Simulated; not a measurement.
# TaNbO: a trial structure relaxed, part 3 of 4

The task: take a trial cell of TaNbO to zero force and stress.

DFT PBE, scalar-relativistic, plane waves, PAW.

### 5 Another rough relaxation

The end of the coarse run is made exact in the group found at a tolerance of 0.06 Å and reduced to its primitive cell.

The input, input.yaml:

```yaml
crystal:
  lattice:
    - [4.4370816164, 0.0, 0.0]
    - [-2.2185408082, 3.8426253985, 0.0]
    - [0.0, 0.0, 2.8047246654]
  atoms:
    - { symbol: Ta, position: [0.3333333333, 0.6666666667, 0.5] }
    - { symbol: Nb, position: [0.0, 0.0, 0.5] }
    - { symbol: O, position: [0.6666666667, 0.3333333333, 0.0] }
basis:
  ecutwfc: 420
kpoints:
  mp_grid: { grid: [6, 6, 6] }
hamiltonian:
  xc: pbe
scf:
  occupations: { method: gaussian, width: 0.1 }
  lower_state_search: "off"
output:
  forces: true
  stress: true
  eigenvalues: true
relax:
  adjacent_minimum: "off"
  f_tol: 0.04
  max_steps: 70
  cell: { stress_tol: 0.4 }
```

The run is started by

```sh
dft run input.yaml --threads 1 --pin off --max-ram 2560MiB --backend cpu --events-out ev --progress --plain --runs-dir out
```

Standard output:

```text
Warning: RAYON_NUM_THREADS=1 ignored (pool sized by the plan → 1); use --threads N
Engine: dft, x86_64-unknown-linux-gnu
Pseudopotentials: kind: paw
Pseudopotential: Ta, paw, valence charge 13, recommended cutoff 420 eV (normal), Ta.paw
Pseudopotential: Nb, paw, valence charge 13, recommended cutoff 420 eV (normal), Nb.paw
Pseudopotential: O, paw, valence charge 6, recommended cutoff 420 eV (normal), O.paw
Functional definition: PBE
  parameter kappa = 0.804
  parameter beta = 0.06672455060314922
  exchange = pbe_x(kappa = kappa, mu = beta*pi^2/3)
  correlation = pbe_c(beta = beta)
Crystal: 3 atoms, lattice volume = 47.821 Å³
Basis set: ecut = 420 eV, 939 PW (Γ), exchange–correlation on 60×60×40 points (8 copies of the dense FFT grid, shifted against one another)
Bands: 20, of which v1, the nominal top of the filled ones, is band 16 counted from 1 (15 counted from 0)
Symmetry: 12 space group operations
Space group: P-6m2 (ITA 187), of the structure as read, at distance tolerance 3.6e-5 Å
k-points: 28 of 216 (time reversal used)
Non-local potential: Ta, projectors of the file, l = 0: 3, l = 1: 2, l = 2: 2, l = 3: 1
Non-local potential: Nb, projectors of the file, l = 0: 3, l = 1: 2, l = 2: 2, l = 3: 1
Non-local potential: O, projectors of the file, l = 0: 2, l = 1: 2, l = 2: 1
PAW form: soft (Blöchl's): semilocal exchange-correlation on the pseudo side does not see the compensation charge
PAW one-centre angular grid: Ta, 590 points (default); XC on 64 Gauss nodes
PAW one-centre angular grid: Nb, 590 points (default); XC on 64 Gauss nodes
PAW one-centre angular grid: O, 110 points (default); XC on 64 Gauss nodes
Initial density: superposition of atomic densities (neutral atoms: chi_scale 0, normalization atom), corrected by the library's trained network
Initial wavefunctions: pseudopotential atomic-orbital guess
Functional: x = pbe(κ = 0.804, μ = 0.2195149727645171), c = pbe(β = 0.06672455060314922)
SCF iter   1: F=—  HF=-15046.408345 eV  |F-HF|=—  |Δ(HF+E_count)|=         —  Δρ=2.07e-2  dr2=3.06e-1  ethr=1.77e-3  ⟨swp⟩=5.1  Hψ=2596  notcnv=0
preconditioner: auto → none  [metal: Δε(μ)=0.068 eV  Ē_g=6.004 eV  σ=0.100 eV  W_gap=0.33  n_scr=8 (ndim 8)  ℏωp=21.5 eV  f_vac=0.000  D(μ)=5.77/eV (n_scr^D=70)  sad-step TF]
SCF iter   2: F=—  HF=-15046.393068 eV  |F-HF|=—  |Δ(HF+E_count)|=   1.53e-2  Δρ=1.63e-2  dr2=2.16e-1  ethr=9.55e-4  ⟨swp⟩=1.0  Hψ=784  notcnv=0
SCF iter   3: F=—  HF=-15046.362667 eV  |F-HF|=—  |Δ(HF+E_count)|=   3.04e-2  Δρ=1.94e-3  dr2=1.83e-3  ethr=6.76e-4  ⟨swp⟩=2.0  Hψ=740  notcnv=0
SCF iter   4: F=—  HF=-15046.362250 eV  |F-HF|=—  |Δ(HF+E_count)|=   4.17e-4  Δρ=7.19e-4  dr2=1.43e-4  ethr=5.73e-6  ⟨swp⟩=2.0  Hψ=961  notcnv=0  defer=2
SCF iter   5: F=—  HF=-15046.362273 eV  |F-HF|=—  |Δ(HF+E_count)|=   2.26e-5  Δρ=1.71e-4  dr2=1.59e-5  ethr=4.46e-7  ⟨swp⟩=2.2  Hψ=839  notcnv=0  defer=2
SCF iter   6: F=—  HF=-15046.362257 eV  |F-HF|=—  |Δ(HF+E_count)|=   1.58e-5  Δρ=3.95e-5  dr2=5.38e-7  ethr=4.97e-8  ⟨swp⟩=2.4  Hψ=866  notcnv=0  defer=2
SCF iter   7: F=-15046.362257 eV  HF=-15046.362257 eV  |F-HF|=1.25e-8  |Δ(HF+E_count)|=   6.70e-8  Δρ=7.44e-6  dr2=1.18e-8  ethr=3.13e-10  ⟨swp⟩=5.1  Hψ=2223  notcnv=0
SCF 1 converged in 7 iterations: F = -15046.362257 eV  dr2 = 1.18e-8
relax step   1: F+E_penalty+E_count = -15046.36225700 eV  Δ(F+E_penalty+E_count) = +0.000e0 eV  max|allowed force component| = 1.264e-16 eV/Å  Δτ_max = 0.0000 Å  P = +0.265 GPa  Ω = 47.821 Å³  (7 SCF iters, dr2 threshold 1.00e-7 eV, accepted)
Crystal: 3 atoms, lattice volume = 47.385 Å³
Initial density: handed on by an earlier stage of this run
Initial wavefunctions: those handed on with the density
iter 1 solved again at ethr=1.48e-4 eV; its pass at ethr=3.10e-3 eV (dr2=4.75e-2 eV) is discarded
SCF iter   1: F=—  HF=-15046.379396 eV  |F-HF|=—  |Δ(HF+E_count)|=         —  Δρ=9.22e-3  dr2=4.92e-2  ethr=1.48e-4  ⟨swp⟩=1.0  Hψ=3301  notcnv=0
preconditioner: auto → none  [metal: Δε(μ)=0.015 eV  Ē_g=5.856 eV  σ=0.100 eV  W_gap=0.08  n_scr=8 (ndim 8)  ℏωp=21.6 eV  f_vac=0.000  D(μ)=5.45/eV (n_scr^D=68)]
SCF iter   2: F=—  HF=-15046.364800 eV  |F-HF|=—  |Δ(HF+E_count)|=   1.46e-2  Δρ=1.86e-3  dr2=5.21e-4  ethr=1.48e-4  ⟨swp⟩=2.4  Hψ=935  notcnv=0
SCF iter   3: F=—  HF=-15046.364897 eV  |F-HF|=—  |Δ(HF+E_count)|=   9.70e-5  Δρ=8.82e-4  dr2=1.26e-4  ethr=1.63e-6  ⟨swp⟩=1.6  Hψ=795  notcnv=0
SCF iter   4: F=—  HF=-15046.364928 eV  |F-HF|=—  |Δ(HF+E_count)|=   3.07e-5  Δρ=2.56e-4  dr2=1.02e-5  ethr=3.93e-7  ⟨swp⟩=1.4  Hψ=624  notcnv=0
iter 5 did not close the SCF: its close was put off for the readings that it lacked (scf_convergence_deferred on its scf_iter line)
SCF iter   5: F=-15046.364931 eV  HF=-15046.364931 eV  |F-HF|=1.06e-7  |Δ(HF+E_count)|=   3.33e-6  Δρ=3.55e-5  dr2=1.77e-7  ethr=3.19e-8  ⟨swp⟩=2.7  Hψ=972  notcnv=0
SCF iter   6: F=-15046.364931 eV  HF=-15046.364931 eV  |F-HF|=1.70e-9  |Δ(HF+E_count)|=   1.28e-7  Δρ=3.66e-6  dr2=1.88e-9  ethr=5.52e-10  ⟨swp⟩=2.5  Hψ=2170  notcnv=0
SCF 2 converged in 6 iterations: F = -15046.364931 eV  dr2 = 1.88e-9
relax step   2: F+E_penalty+E_count = -15046.36493147 eV  Δ(F+E_penalty+E_count) = -2.674e-3 eV  max|allowed force component| = 7.479e-17 eV/Å  Δτ_max = 0.0000 Å  P = +1.520 GPa  Ω = 47.385 Å³  energy of the carried Pulay correction = +1.162e-3 eV  (6 SCF iters, dr2 threshold 3.00e-7 eV, accepted)
Crystal: 3 atoms, lattice volume = 48.111 Å³
iter 1 solved again at ethr=8.60e-5 eV; its pass at ethr=3.10e-3 eV (dr2=2.75e-2 eV) is discarded
SCF iter   1: F=—  HF=-15046.380690 eV  |F-HF|=—  |Δ(HF+E_count)|=         —  Δρ=6.10e-3  dr2=2.72e-2  ethr=8.60e-5  ⟨swp⟩=1.0  Hψ=3286  notcnv=0
preconditioner: auto → none  [metal: Δε(μ)=0.015 eV  Ē_g=5.836 eV  σ=0.100 eV  W_gap=0.09  n_scr=8 (ndim 8)  ℏωp=21.4 eV  f_vac=0.000  D(μ)=5.45/eV (n_scr^D=68)]
SCF iter   2: F=—  HF=-15046.374964 eV  |F-HF|=—  |Δ(HF+E_count)|=   5.73e-3  Δρ=1.61e-3  dr2=1.60e-3  ethr=8.49e-5  ⟨swp⟩=1.4  Hψ=630  notcnv=0
SCF iter   3: F=—  HF=-15046.374804 eV  |F-HF|=—  |Δ(HF+E_count)|=   1.59e-4  Δρ=5.51e-4  dr2=1.53e-4  ethr=4.99e-6  ⟨swp⟩=1.3  Hψ=578  notcnv=0
SCF iter   4: F=—  HF=-15046.374777 eV  |F-HF|=—  |Δ(HF+E_count)|=   2.70e-5  Δρ=1.40e-4  dr2=3.00e-6  ethr=4.77e-7  ⟨swp⟩=1.8  Hψ=626  notcnv=0
iter 5 did not close the SCF: its close was put off for the readings that it lacked (scf_convergence_deferred on its scf_iter line)
SCF iter   5: F=-15046.374779 eV  HF=-15046.374779 eV  |F-HF|=4.30e-8  |Δ(HF+E_count)|=   1.25e-6  Δρ=2.14e-5  dr2=1.42e-7  ethr=9.37e-9  ⟨swp⟩=2.2  Hψ=836  notcnv=0
SCF iter   6: F=-15046.374779 eV  HF=-15046.374779 eV  |F-HF|=5.75e-10  |Δ(HF+E_count)|=  3.89e-10  Δρ=3.36e-6  dr2=2.93e-9  ethr=4.43e-10  ⟨swp⟩=2.2  Hψ=2137  notcnv=0
SCF 3 converged in 6 iterations: F = -15046.374779 eV  dr2 = 2.93e-9
relax step   3: F+E_penalty+E_count = -15046.37477867 eV  Δ(F+E_penalty+E_count) = -9.847e-3 eV  max|allowed force component| = 1.534e-16 eV/Å  Δτ_max = 0.0000 Å  P = -0.582 GPa  Ω = 48.111 Å³  energy of the carried Pulay correction = -3.556e-4 eV  (6 SCF iters, dr2 threshold 3.00e-7 eV, accepted)
Crystal: 3 atoms, lattice volume = 47.842 Å³
iter 1 solved again at ethr=1.02e-5 eV; its pass at ethr=3.10e-3 eV (dr2=3.26e-3 eV) is discarded
SCF iter   1: F=—  HF=-15046.376038 eV  |F-HF|=—  |Δ(HF+E_count)|=         —  Δρ=2.01e-3  dr2=3.28e-3  ethr=1.02e-5  ⟨swp⟩=1.0  Hψ=2689  notcnv=0
preconditioner: auto → none  [metal: Δε(μ)=0.018 eV  Ē_g=5.836 eV  σ=0.100 eV  W_gap=0.10  n_scr=8 (ndim 8)  ℏωp=21.5 eV  f_vac=0.000  D(μ)=5.65/eV (n_scr^D=70)]
SCF iter   2: F=—  HF=-15046.375724 eV  |F-HF|=—  |Δ(HF+E_count)|=   3.14e-4  Δρ=6.52e-4  dr2=3.84e-4  ethr=1.02e-5  ⟨swp⟩=1.1  Hψ=564  notcnv=0
SCF iter   3: F=—  HF=-15046.375679 eV  |F-HF|=—  |Δ(HF+E_count)|=   4.53e-5  Δρ=1.13e-4  dr2=3.43e-6  ethr=1.20e-6  ⟨swp⟩=1.4  Hψ=577  notcnv=0
SCF iter   4: F=—  HF=-15046.375661 eV  |F-HF|=—  |Δ(HF+E_count)|=   1.83e-5  Δρ=2.01e-5  dr2=1.69e-7  ethr=1.07e-8  ⟨swp⟩=2.0  Hψ=731  notcnv=0
iter 5 did not close the SCF: its close was put off for the readings that it lacked (scf_convergence_deferred on its scf_iter line)
SCF iter   5: F=-15046.375661 eV  HF=-15046.375661 eV  |F-HF|=6.95e-10  |Δ(HF+E_count)|=   2.21e-8  Δρ=3.71e-6  dr2=3.83e-9  ethr=5.28e-10  ⟨swp⟩=2.0  Hψ=683  notcnv=0
SCF iter   6: F=-15046.375661 eV  HF=-15046.375661 eV  |F-HF|=4.55e-11  |Δ(HF+E_count)|=   2.58e-9  Δρ=5.78e-7  dr2=7.35e-11  ethr=1.20e-11  ⟨swp⟩=2.1  Hψ=1573  notcnv=0
SCF 4 converged in 6 iterations: F = -15046.375661 eV  dr2 = 7.35e-11
relax step   4: F+E_penalty+E_count = -15046.37566072 eV  Δ(F+E_penalty+E_count) = -8.821e-4 eV  max|allowed force component| = 3.238e-17 eV/Å  Δτ_max = 0.0000 Å  P = +0.136 GPa  Ω = 47.842 Å³  energy of the carried Pulay correction = +1.459e-4 eV  (6 SCF iters, dr2 threshold 3.00e-7 eV, accepted)
Initial wavefunctions: pseudopotential atomic-orbital guess (no wavefunctions were taken with the density)
iter 1 solved again at ethr=3.42e-8 eV; its pass at ethr=3.10e-3 eV (dr2=1.09e-5 eV) is discarded
SCF iter   1: F=—  HF=-15046.375753 eV  |F-HF|=—  |Δ(HF+E_count)|=         —  Δρ=7.88e-5  dr2=3.73e-7  ethr=3.42e-8  ⟨swp⟩=3.3  Hψ=4023  notcnv=0
preconditioner: auto → none  [metal: Δε(μ)=0.023 eV  Ē_g=5.841 eV  σ=0.100 eV  W_gap=0.13  n_scr=8 (ndim 8)  ℏωp=21.5 eV  f_vac=0.000  D(μ)=5.65/eV (n_scr^D=70)]
SCF iter   2: F=—  HF=-15046.375735 eV  |F-HF|=—  |Δ(HF+E_count)|=   1.75e-5  Δρ=3.78e-5  dr2=8.76e-8  ethr=1.17e-9  ⟨swp⟩=2.0  Hψ=741  notcnv=0
iter 3 did not close the SCF: its close was put off for the readings that it lacked (scf_convergence_deferred on its scf_iter line)
SCF iter   3: F=-15046.375736 eV  HF=-15046.375736 eV  |F-HF|=1.43e-9  |Δ(HF+E_count)|=   4.45e-7  Δρ=2.34e-6  dr2=1.25e-9  ethr=2.74e-10  ⟨swp⟩=2.0  Hψ=771  notcnv=0
iter 4 did not close the SCF: its close was put off for the readings that it lacked (scf_convergence_deferred on its scf_iter line)
SCF iter   4: F=-15046.375736 eV  HF=-15046.375736 eV  |F-HF|=9.46e-11  |Δ(HF+E_count)|=   2.12e-9  Δρ=6.13e-7  dr2=1.81e-10  ethr=3.92e-12  ⟨swp⟩=2.2  Hψ=857  notcnv=0
iter 5 did not close the SCF: its close was put off for the readings that it lacked (scf_convergence_deferred on its scf_iter line)
SCF iter   5: F=-15046.375736 eV  HF=-15046.375736 eV  |F-HF|=5.46e-12  |Δ(HF+E_count)|=  2.55e-11  Δρ=1.62e-7  dr2=3.51e-12  ethr=1.00e-12  ⟨swp⟩=1.6  Hψ=714  notcnv=0
SCF iter   6: F=-15046.375736 eV  HF=-15046.375736 eV  |F-HF|=1.82e-12  |Δ(HF+E_count)|=  9.09e-12  Δρ=3.49e-8  dr2=4.04e-13  ethr=1.00e-12  ⟨swp⟩=1.6  Hψ=1249  notcnv=0
SCF 5 converged in 6 iterations: F = -15046.375736 eV  dr2 = 4.04e-13
relax step   5: F+E_penalty+E_count = -15046.37573560 eV  Δ(F+E_penalty+E_count) = -7.488e-5 eV  max|allowed force component| = 1.773e-17 eV/Å  Δτ_max = 0.0000 Å  P = +0.137 GPa  Ω = 47.842 Å³  stress off target by 2.37e-1 GPa  SCF on the basis re-selected at this cell (its energy is not comparable with the rows above)  (6 SCF iters)
basis re-selected at this cell: Δ(F+E_penalty+E_count) = -7.488e-5 eV, ΔP = +0.001 GPa vs the last step (what re-selecting the basis moved, of the pressure what is left beyond the Pulay correction that the steps carried, after the strain that the cell walked since its last selection, with what the two solves' SCF thresholds leave and, on support functions, any second-order correction that the steps lacked; it is no measure of the basis error at this ecutwfc). This SCF's stress stands 2.37e-1 GPa from its target on what of the cell is left free (relax.cell.stress_tol is 4.00e-1 GPa) and its largest allowed force component is 1.77e-17 eV/Å (relax.f_tol is 4.00e-2 eV/Å): within both
SCF converged after 6 iterations
Free energy (F): -15046.375736 eV
Harris-Foulkes:  -15046.375736 eV  (|F-HF|=1.82e-12)
Internal energy: -15046.347485 eV  (E = F + TS)
E sigma→0 (E₀):  -15046.361610 eV
Entropy (-TS):   -0.028251 eV (-9.417 meV/atom)
Fermi energy:    14.545021 eV
--- Per-component energies (eV) ---
  E_band       = -232.245440
  E_kinetic    = 930.627422
  E_local      = -1693.022541  (includes V_loc(G=0)·N_el)
  E_nonlocal   = 187.192643
  E_hartree    = 552.555460
  E_xc         = -464.761594
  E_vxc        = -507.157387  (∫ρ·V_xc dr)
  E_paw        = -11627.245172  (= ΣΔE_a)
  E_vpaw       = -254.998887  (= ΣTr[D̂ρ^β])
  E_aug_tail   = 0.002392  (compensation charges beyond the density's cutoff)
  E_ewald      = -2931.696094
  E_smearing   = -0.028251  (= −TS)
  E_closure    = -0.000000  (closes the sum)
  Σ components = -15046.375736   (vs F -15046.375736, Δ=0.00e0)
--- Forces (eV/Å), atoms counted from 1 ---
  atom   1  Ta    -0.00000000     0.00000000     0.00000000
  atom   2  Nb    -0.00000000    -0.00000000    -0.00000000
  atom   3  O     -0.00000000    -0.00000000    -0.00000000
  max |Σ_I F_I| component: 3.24e-17 eV/Å
--- Stress (GPa, compression-positive) ---
        0.236848       0.000000      -0.000000
        0.000000       0.236848      -0.000000
       -0.000000      -0.000000      -0.063683
  P = ⅓ Tr σ = 0.1367 GPa (1.367 kbar)
--- Band table (eV; the first three rows and the last of 28) ---
  k-point 0: bands = ["-53.0026", "-39.8641", "-19.7207", "-19.7207", "-19.0470", "-15.8998", "-15.8998", "-15.3870", "-2.9322", "10.1003", "10.4454", "10.4454", "12.2839", "13.4818", "13.6729", "14.8215", "14.8215", "16.8789", "16.8789", "17.0695"]
  k-point 1: bands = ["-52.9834", "-39.8261", "-19.6888", "-19.6888", "-19.3289", "-15.8653", "-15.8653", "-15.7046", "-2.7778", "10.6444", "10.6444", "10.8688", "12.1703", "13.9942", "14.2086", "14.2086", "14.9226", "15.9413", "15.9413", "16.8344"]
  k-point 2: bands = ["-52.9450", "-39.7491", "-19.8626", "-19.6243", "-19.6243", "-16.3049", "-15.7956", "-15.7956", "-2.4522", "10.1615", "11.0910", "11.0910", "12.5682", "12.5682", "14.3317", "15.2150", "15.7714", "15.7714", "16.2199", "16.2199"]
  k-point 27: bands = ["-52.9248", "-39.7170", "-20.1041", "-19.6446", "-19.4816", "-16.6048", "-15.8831", "-15.6792", "-2.3259", "10.2026", "10.5782", "10.5977", "11.5003", "14.0600", "14.1124", "14.6217", "15.0895", "15.2410", "17.3939", "18.4724"]
--- Relaxed structure (4 steps of the walk, 4 accepted, 1 SCFs on fresh bases) ---
  F+E_penalty+E_count = -15046.37573560 eV   max|allowed force component| = 1.773e-17 eV/Å   (the final SCF, on the basis selected at the relaxed cell)
  cell:  # Å, volume = 47.8420 Å³
    - [4.470744299245744, 1.868654277252497e-18, 5.727119256767747e-19]
    - [-2.235372149622872, 3.8717781369712725, -2.8635596283838846e-19]
    - [3.620170650389822e-19, -7.937021328622644e-34, 2.763881580304335]
  atoms:
    - { symbol: Ta, position: [0.3333333333333333, 0.6666666666666666, 0.5] }
    - { symbol: Nb, position: [1.0833355937178202e-34, 4.143266444833198e-33, 0.5] }
    - { symbol: O, position: [0.6666666666666665, 0.3333333333333333, 4.81482486096809e-35] }
```

Run time: 13 s. Hardware: 1 thread of Intel Xeon at 2.70GHz, shared host; peak memory 0.38 GiB.

Relaxation path:

| step | E - E(step 1) (eV/cell) | largest force component (eV/Å) | pressure (GPa) | volume (Å³) |
| --- | --- | --- | --- | --- |
| 1 | 0.0000 | 0.0000 | 0.27 | 47.82 |
| 2 | -0.0027 | 0.0000 | 1.52 | 47.39 |
| 3 | -0.0125 | 0.0000 | -0.58 | 48.11 |
| 4 | -0.0134 | 0.0000 | 0.14 | 47.84 |
| 5 | -0.0135 | 0.0000 | 0.14 | 47.84 |

Step 1 is the start. Step 5 repeats the geometry before it on a plane-wave basis chosen anew for that cell, so its energy need not be comparable with the rows above.

|  | before | after | change |
| --- | --- | --- | --- |
| a (Å) | 4.437 | 4.471 | +0.8 % |
| b (Å) | 4.437 | 4.471 | +0.8 % |
| c (Å) | 2.805 | 2.764 | -1.5 % |
| volume (Å³/atom) | 15.94 | 15.95 | 0.0 % |
| shortest distance (Å) | 2.562 | 2.581 | +0.8 % |
| space group (0.01 Å) | P-6m2 | P-6m2 | same |

The run keeps the 12 symmetry operations of the start, so it could not have lowered the symmetry.

(Part 3 of 4 ends here.)
